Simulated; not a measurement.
**Ionisation energy and size from Ni⁺ to Kr⁺**

Aim: how ionisation energy and size change along these elements, and how far this level of theory lands from NIST. Each species and its ion are run in their NIST ground configurations.

Program: a radial shooting solver on a logarithmic mesh, Libxc functionals. Level of theory: scalar-relativistic Kohn-Sham, LDA (Slater exchange, Perdew-Wang correlation), spin-polarised, spherical densities, point nucleus; open shells are filled with parallel spins first. These are calculated values, not measurements, unless marked.

## (1) The atom as given

- species: Ni⁺, Cu⁺, Zn⁺, Ga⁺, Ge⁺, As⁺, Se⁺, Br⁺, Kr⁺
- runs: 18, each species and its next ion

## (2) Ni⁺, [Ar] 3d9

The run's settings:

```text
Z 28
configuration [Ar] 3d9
relativity scalar-relativistic
functional lda,pw
spin polarised
nucleus point
c 137.035999084
```

## (3) Ni²⁺, [Ar] 3d8

The run's settings:

```text
Z 28
configuration [Ar] 3d8
relativity scalar-relativistic
functional lda,pw
spin polarised
nucleus point
c 137.035999084
```

## (4) Cu⁺, [Ar] 3d10

The run's settings:

```text
Z 29
configuration [Ar] 3d10
relativity scalar-relativistic
functional lda,pw
spin polarised
nucleus point
c 137.035999084
```

## (5) Cu²⁺, [Ar] 3d9

The run's settings:

```text
Z 29
configuration [Ar] 3d9
relativity scalar-relativistic
functional lda,pw
spin polarised
nucleus point
c 137.035999084
```

## (6) Zn⁺, [Ar] 3d10 4s1

The run's settings:

```text
Z 30
configuration [Ar] 3d10 4s1
relativity scalar-relativistic
functional lda,pw
spin polarised
nucleus point
c 137.035999084
```

## (7) Zn²⁺, [Ar] 3d10

The run's settings:

```text
Z 30
configuration [Ar] 3d10
relativity scalar-relativistic
functional lda,pw
spin polarised
nucleus point
c 137.035999084
```

## (8) Ga⁺, [Ar] 3d10 4s2

The run's settings:

```text
Z 31
configuration [Ar] 3d10 4s2
relativity scalar-relativistic
functional lda,pw
spin polarised
nucleus point
c 137.035999084
```

## (9) Ga²⁺, [Ar] 3d10 4s1

The run's settings:

```text
Z 31
configuration [Ar] 3d10 4s1
relativity scalar-relativistic
functional lda,pw
spin polarised
nucleus point
c 137.035999084
```

## (10) Ge⁺, [Ar] 3d10 4s2 4p1

The run's settings:

```text
Z 32
configuration [Ar] 3d10 4s2 4p1
relativity scalar-relativistic
functional lda,pw
spin polarised
nucleus point
c 137.035999084
```

## (11) Ge²⁺, [Ar] 3d10 4s2

The run's settings:

```text
Z 32
configuration [Ar] 3d10 4s2
relativity scalar-relativistic
functional lda,pw
spin polarised
nucleus point
c 137.035999084
```

## (12) As⁺, [Ar] 3d10 4s2 4p2

The run's settings:

```text
Z 33
configuration [Ar] 3d10 4s2 4p2
relativity scalar-relativistic
functional lda,pw
spin polarised
nucleus point
c 137.035999084
```

## (13) As²⁺, [Ar] 3d10 4s2 4p1

The run's settings:

```text
Z 33
configuration [Ar] 3d10 4s2 4p1
relativity scalar-relativistic
functional lda,pw
spin polarised
nucleus point
c 137.035999084
```

## (14) Se⁺, [Ar] 3d10 4s2 4p3

The run's settings:

```text
Z 34
configuration [Ar] 3d10 4s2 4p3
relativity scalar-relativistic
functional lda,pw
spin polarised
nucleus point
c 137.035999084
```

## (15) Se²⁺, [Ar] 3d10 4s2 4p2

The run's settings:

```text
Z 34
configuration [Ar] 3d10 4s2 4p2
relativity scalar-relativistic
functional lda,pw
spin polarised
nucleus point
c 137.035999084
```

## (16) Br⁺, [Ar] 3d10 4s2 4p4

The run's settings:

```text
Z 35
configuration [Ar] 3d10 4s2 4p4
relativity scalar-relativistic
functional lda,pw
spin polarised
nucleus point
c 137.035999084
```

## (17) Br²⁺, [Ar] 3d10 4s2 4p3

The run's settings:

```text
Z 35
configuration [Ar] 3d10 4s2 4p3
relativity scalar-relativistic
functional lda,pw
spin polarised
nucleus point
c 137.035999084
```

## (18) Kr⁺, [Ar] 3d10 4s2 4p5

The run's settings:

```text
Z 36
configuration [Ar] 3d10 4s2 4p5
relativity scalar-relativistic
functional lda,pw
spin polarised
nucleus point
c 137.035999084
```

## (19) Kr²⁺, [Ar] 3d10 4s2 4p4

The run's settings:

```text
Z 36
configuration [Ar] 3d10 4s2 4p4
relativity scalar-relativistic
functional lda,pw
spin polarised
nucleus point
c 137.035999084
```

Q: Predict the outcome of this session. Wanted: for each run, species; configuration; Δ-SCF; NIST; −ε(HOMO); its level; widest level; its <r>.

The runs gave:

| species | configuration | Δ-SCF (eV) | NIST (eV) | −ε(HOMO) (eV) | its level | widest level | its <r> (bohr) |
| --- | --- | --- | --- | --- | --- | --- | --- |
| Ni⁺ | [Ar] 3d9 | 19.942 | 18.169 (exp.) | 12.839 | 3d | 3d | 1.08 |
| Cu⁺ | [Ar] 3d10 | 21.439 | 20.292 (exp.) | 14.007 | 3d | 3d | 1.01 |
| Zn⁺ | [Ar] 3d10 4s1 | 19.029 | 17.964 (exp.) | 14.783 | 4s | 4s | 2.37 |
| Ga⁺ | [Ar] 3d10 4s2 | 21.170 | 20.515 (exp.) | 16.654 | 4s | 4s | 2.20 |
| Ge⁺ | [Ar] 3d10 4s2 4p1 | 15.909 | 15.935 (exp.) | 11.812 | 4p | 4p | 2.52 |
| As⁺ | [Ar] 3d10 4s2 4p2 | 18.692 | 18.589 (exp.) | 14.150 | 4p | 4p | 2.29 |
| Se⁺ | [Ar] 3d10 4s2 4p3 | 21.367 | 21.20 (exp.) | 16.434 | 4p | 4p | 2.10 |
| Br⁺ | [Ar] 3d10 4s2 4p4 | 21.685 | 21.591 (exp.) | 16.757 | 4p | 4p | 1.97 |
| Kr⁺ | [Ar] 3d10 4s2 4p5 | 24.664 | 24.360 (exp.) | 19.299 | 4p | 4p | 1.83 |

Reference values: NIST Atomic Spectra Database, measured. By these runs, which need not match the measured order, Kr⁺ holds its electron most tightly (24.664 eV) and Ge⁺ least (15.909 eV); the widest outer orbital is the 4p of Ge⁺. Against the measured or semi-empirical entries the Δ-SCF values err by +3.0 % on average (signed), at worst +9.8 % (Ni⁺). Open shells are spherical and high-spin; term and fine-structure splittings are not resolved.

**Sources of the measured values.**

From NIST Atomic Spectra Database: ionisation energy of Ni⁺ 18.1688 eV; ionisation energy of Cu⁺ 20.2924 eV; ionisation energy of Zn⁺ 17.9644 eV; ionisation energy of Ga⁺ 20.5151 eV; ionisation energy of Ge⁺ 15.9346 eV; ionisation energy of As⁺ 18.5892 eV; ionisation energy of Se⁺ 21.196 ± 0.01 eV; ionisation energy of Br⁺ 21.591 eV.

Run times: 18 timed runs behind this took 0.12 to 0.24 s of wall time each (median 0.15 s), on one thread (processor not recorded).
